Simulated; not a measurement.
# Y3TlF: properties of a relaxed candidate

The task, for Y3TlF: compute bands, density of states and charges.

Program: an electronic-structure code. Level of theory: DFT PBE, scalar-relativistic, plane waves, PAW. These are calculated values, not measurements.

1 further run of the same task is left out (set aside as unsound or not needed).

**1. The starting structure**

Symmetry: Pm-3m, No. 221, cubic system. Conventional cell: a = 4.901 Å, b = 4.901 Å, c = 4.901 Å, α = 90.00°, β = 90.00°, γ = 90.00°. Y (site symmetry 4/mmm) is surrounded by 2 F at 2.45 Å. Tl (site symmetry m-3m) is surrounded by 12 Y at 3.47 Å. F (site symmetry m-3m) has 6 Y at 2.45 Å as nearest neighbours.

As a file:

```cif
data_structure
_symmetry_space_group_name_H-M 'Pm-3m'
_symmetry_Int_Tables_number 221
_cell_length_a 4.9010
_cell_length_b 4.9010
_cell_length_c 4.9010
_cell_angle_alpha 90.000
_cell_angle_beta 90.000
_cell_angle_gamma 90.000
_cell_volume 117.72
loop_
_atom_site_label
_atom_site_type_symbol
_atom_site_symmetry_multiplicity
_atom_site_Wyckoff_symbol
_atom_site_fract_x
_atom_site_fract_y
_atom_site_fract_z
_atom_site_occupancy
Y1 Y 3 c 0.50000 0.50000 0.00000 1
Tl1 Tl 1 a 0.00000 0.00000 0.00000 1
F1 F 1 b 0.50000 0.50000 0.50000 1
```

The cell was relaxed beforehand at this level, from a database cell with other species swapped in; it needn't be the stable form of this composition. At a tolerance of 0.05 Å it has space group Pm-3m (No. 221); it has 23.54 Å³/atom, an uncorrected energy of -0.98 eV/atom over the elements.

**2. Bands, states and charges**

File input.yaml:

```yaml
crystal:
  lattice:
    - [4.9010106038, 0.0, 0.0]
    - [0.0, 4.9010106038, 0.0]
    - [0.0, 0.0, 4.9010106038]
  atoms:
    - { symbol: "Y", position: [0.5, 0.5, 0.0] }
    - { symbol: "Y", position: [0.0, 0.5, 0.5] }
    - { symbol: "Y", position: [0.5, 0.0, 0.5] }
    - { symbol: Tl, position: [0.0, 0.0, 0.0] }
    - { symbol: F, position: [0.5, 0.5, 0.5] }
basis:
  ecutwfc: 420
kpoints:
  mp_grid: { grid: [8, 8, 8] }
  band_path:
    path:
      - [[0.0, 0.0, 0.0], [0.0, 0.5, 0.0], [0.5, 0.5, 0.0], [0.0, 0.0, 0.0], [0.5, 0.5, 0.5], [0.0, 0.5, 0.0]]
      - [[0.5, 0.5, 0.5], [0.5, 0.5, 0.0]]
    npoints: 14
hamiltonian:
  xc: pbe
scf:
  occupations: { method: gaussian, width: 0.1 }
  n_extra_bands: 12
output:
  forces: true
  stress: true
  eigenvalues: true
  populations: true
  dos: { projected: true, de: 0.02, nscf_kmesh: { grid: [10, 10, 10] } }
  bader: true
```

Command:

```bash
$ dft run input.yaml --threads 1 --pin off --max-ram 2048MiB --backend cpu --events-out ev --progress --plain --runs-dir out
```

What it wrote (excerpt; [...] marks lines left out):

```text
Warning: RAYON_NUM_THREADS=1 ignored (pool sized by the plan → 1); use --threads N
scf.n_extra_bands = 12 over 27 filled bands (N_el = 53.0): the run solves 39 bands
[...]
Pseudopotentials: kind: paw
Pseudopotential: Y, paw, valence charge 11, recommended cutoff 420 eV (normal), Y.paw
Pseudopotential: Tl, paw, valence charge 13, recommended cutoff 420 eV (normal), Tl.paw
Pseudopotential: F, paw, valence charge 7, recommended cutoff 420 eV (normal), F.paw
Functional definition: PBE
[...]
Crystal: 5 atoms, lattice volume = 117.722 Å³
Basis set: ecut = 420 eV, 2325 PW (Γ), exchange–correlation on 72×72×72 points (8 copies of the dense FFT grid, shifted against one another)
Bands: 39, of which v1, the nominal top of the filled ones, is band 27 counted from 1 (26 counted from 0)
Symmetry: 48 space group operations
Space group: Pm-3m (ITA 221), of the structure as read, at distance tolerance 4.9e-5 Å
k-points: 35 of 512
[...]
SCF iter   1: F=—  HF=-23800.701073 eV  |F-HF|=—  |Δ(HF+E_count)|=         —  Δρ=4.52e-3  dr2=6.50e-2  ethr=1.77e-3  ⟨swp⟩=5.9  Hψ=5489  notcnv=0  defer=5
[...]
SCF iter   7: F=-23800.679808 eV  HF=-23800.679808 eV  |F-HF|=2.45e-9  |Δ(HF+E_count)|=   5.25e-8  Δρ=5.66e-6  dr2=2.85e-8  ethr=1.89e-10  ⟨swp⟩=8.9  Hψ=5522  notcnv=0
[...]
NSCF: frozen V_eff on 86 k-points
NSCF: frozen V_eff on 56 k-points
SCF converged after 7 iterations
Free energy (F): -23800.679808 eV
[...]
E sigma→0 (E₀):  -23800.666984 eV
Entropy (-TS):   -0.025648 eV (-5.130 meV/atom)
Fermi energy:    11.720393 eV
[...]
--- Forces (eV/Å), atoms counted from 1 ---
  atom   1  Y      0.00000000    -0.00000000    -0.00000000
  atom   2  Y      0.00000000    -0.00000000     0.00000000
  atom   3  Y      0.00000000    -0.00000000     0.00000000
  atom   4  Tl    -0.00000000    -0.00000000    -0.00000000
  atom   5  F      0.00000000     0.00000000     0.00000000
[...]
--- Stress (GPa, compression-positive) ---
       -0.001923       0.000000       0.000000
        0.000000      -0.001923       0.000000
        0.000000       0.000000      -0.001923
  P = ⅓ Tr σ = -0.0019 GPa (-0.019 kbar)
--- Band table (eV; the first three rows and the last of 35) ---
[...]
--- Löwdin populations: 5 sites ---
  site symbol       q [e]
     0      Y     10.5796
     1      Y     10.5796
     2      Y     10.5796
     3     Tl     13.8052
     4      F      7.3377
  spilling = 0.002232 (of n_electrons = 53.000000)
--- Bader charges: 5 sites ---
  site symbol  charge [e]  shift [e]
     0      Y      0.9509     0.0000
     1      Y      0.9509     0.0000
     2      Y      0.9509     0.0000
     3     Tl     -1.8807     0.0000
     4      F     -0.9720     0.0001
  estimated error of the sums over rays = 1.3e-3 e
```

Wall time 57 s (1 thread of Arm Neoverse V1, shared host); peak memory 0.49 GiB.

By site:

```tsv
atom	Löwdin electrons	Bader charge (e)	Bader volume (Å³)
Y1	10.58	+0.95	21.8
Y2	10.58	+0.95	21.8
Y3	10.58	+0.95	21.8
Tl4	13.81	-1.88	41.1
F5	7.34	-0.97	11.1
```

bands.tsv at the labelled points (eV, zero at the Fermi level; the bands nearest the Fermi level):

```
point  band 24  band 25  band 26  band 27  band 28  band 29  band 30  band 31
    Γ    -1.06    -1.06    -0.99    -0.99     0.08     0.58     0.58     0.58
    X    -1.21    -1.21    -0.81     0.33     0.82     1.35     1.35     1.77
    M    -2.54    -1.35     0.51     0.51     0.63     0.67     0.69     0.69
    Γ    -1.06    -1.06    -0.99    -0.99     0.08     0.58     0.58     0.58
    R    -1.03    -1.03    -0.71    -0.71    -0.71     1.08     1.08     1.08
    X    -1.21    -1.21    -0.81     0.33     0.82     1.35     1.35     1.77
    R    -1.03    -1.03    -0.71    -0.71    -0.71     1.08     1.08     1.08
    M    -2.54    -1.35     0.51     0.51     0.63     0.67     0.69     0.69
```

States per cell in windows of 1 eV, from dos.tsv and pdos.tsv (zero at the Fermi level):

```
from  to  total  Y 5s  Y 4d  Tl 6s  Tl 6p
  -8  -7   0.29  0.10  0.03   0.15   0.00
  -7  -6   1.71  0.21  0.34   1.09   0.02
  -6  -5   0.00  0.00  0.00   0.00   0.00
  -5  -4   0.00  0.00  0.00   0.00   0.00
  -4  -3   0.31  0.09  0.07   0.00   0.12
  -3  -2   2.18  0.42  0.72   0.04   0.88
  -2  -1   3.53  0.16  1.96   0.02   1.26
  -1   0   3.03  0.13  2.66   0.02   0.09
   0   1   6.18  0.30  5.08   0.04   0.42
   1   2   2.93  0.35  2.18   0.04   0.08
   2   3   5.95  0.39  4.74   0.30   0.10
```

The solved bands begin to run out at 3.7 eV, so nothing above is shown.

A further 42 or so states lie below the table's range.

**3. Variant: mp_grid.grid [5, 5, 5]**

File input.yaml:

```yaml
crystal:
  lattice:
    - [4.9010106038, 0.0, 0.0]
    - [0.0, 4.9010106038, 0.0]
    - [0.0, 0.0, 4.9010106038]
  atoms:
    - { symbol: "Y", position: [0.5, 0.5, 0.0] }
    - { symbol: "Y", position: [0.0, 0.5, 0.5] }
    - { symbol: "Y", position: [0.5, 0.0, 0.5] }
    - { symbol: Tl, position: [0.0, 0.0, 0.0] }
    - { symbol: F, position: [0.5, 0.5, 0.5] }
basis:
  ecutwfc: 420
kpoints:
  mp_grid: { grid: [5, 5, 5] }
hamiltonian:
  xc: pbe
scf:
  occupations: { method: gaussian, width: 0.1 }
output:
  forces: true
  eigenvalues: true
  stress: true
```

Command:

```bash
$ dft run input.yaml --threads 1 --pin off --max-ram 2048MiB --backend cpu --events-out ev --progress --plain --runs-dir out
```

What it wrote (excerpt; [...] marks lines left out):

```text
Warning: RAYON_NUM_THREADS=1 ignored (pool sized by the plan → 1); use --threads N
[...]
[... 5 set-up lines as earlier in the session ...]
[...]
Crystal: 5 atoms, lattice volume = 117.722 Å³
Basis set: ecut = 420 eV, 2325 PW (Γ), exchange–correlation on 72×72×72 points (8 copies of the dense FFT grid, shifted against one another)
Bands: 32, of which v1, the nominal top of the filled ones, is band 27 counted from 1 (26 counted from 0)
[... 2 set-up lines as earlier in the session ...]
k-points: 10 of 125
[...]
SCF iter   1: F=—  HF=-23800.685162 eV  |F-HF|=—  |Δ(HF+E_count)|=         —  Δρ=5.17e-3  dr2=8.11e-2  ethr=1.77e-3  ⟨swp⟩=4.8  Hψ=1315  notcnv=0
[...]
SCF iter   7: F=-23800.660514 eV  HF=-23800.660514 eV  |F-HF|=2.75e-9  |Δ(HF+E_count)|=   8.24e-8  Δρ=4.95e-6  dr2=2.42e-8  ethr=1.89e-10  ⟨swp⟩=6.3  Hψ=1208  notcnv=0
[...]
SCF converged after 7 iterations
Free energy (F): -23800.660514 eV
[...]
E sigma→0 (E₀):  -23800.644093 eV
Entropy (-TS):   -0.032843 eV (-6.569 meV/atom)
Fermi energy:    11.746692 eV
[...]
--- Forces (eV/Å), atoms counted from 1 ---
  atom   1  Y      0.00000000    -0.00000000     0.00000000
  atom   2  Y      0.00000000     0.00000000    -0.00000000
  atom   3  Y      0.00000000    -0.00000000    -0.00000000
  atom   4  Tl    -0.00000000     0.00000000    -0.00000000
  atom   5  F      0.00000000    -0.00000000    -0.00000000
[...]
--- Stress (GPa, compression-positive) ---
        0.200344       0.000000       0.000000
        0.000000       0.200344       0.000000
        0.000000       0.000000       0.200344
  P = ⅓ Tr σ = 0.2003 GPa (2.003 kbar)
--- Band table (eV; the first three rows and the last of 10) ---
[...]
```

It took 2.9 s on 1 thread of Arm Neoverse V1, shared host; peak memory 0.35 GiB.

```tsv
run	ending	energy change	pressure (GPa)	gap (eV)	force (eV/Å)	cycles	time
step 2	converged	0	0.0	0.00	0.00	7	57 s
variant	converged	+3.9 meV/atom	0.2	0.00	0.00	7	2.9 s
```

Changing the k-point mesh moves the energy by +3.9 meV/atom. The energy is not variational in the mesh, so the sign tells nothing. The variant is not converged in its settings.

**4. Summary of results**

| quantity | value |
| --- | --- |
| gap | none (metal) |
| states at the Fermi level | 5.34 per eV per cell |
| Bader charges | Y +0.95, Tl -1.88, F -0.97 e |

What this shows: Bands cross the Fermi level: a metal at this level of theory. Of the projected weight within 0.25 eV of the Fermi level, the largest part is Y 4d (83 %). Bader charges reach 1.9 e, so charge transfer in this metal is strong. Spin-orbit coupling is left out, which matters for the bands of Tl. The final runs have no spin polarisation, so no magnetic state was tried and one may lie lower.
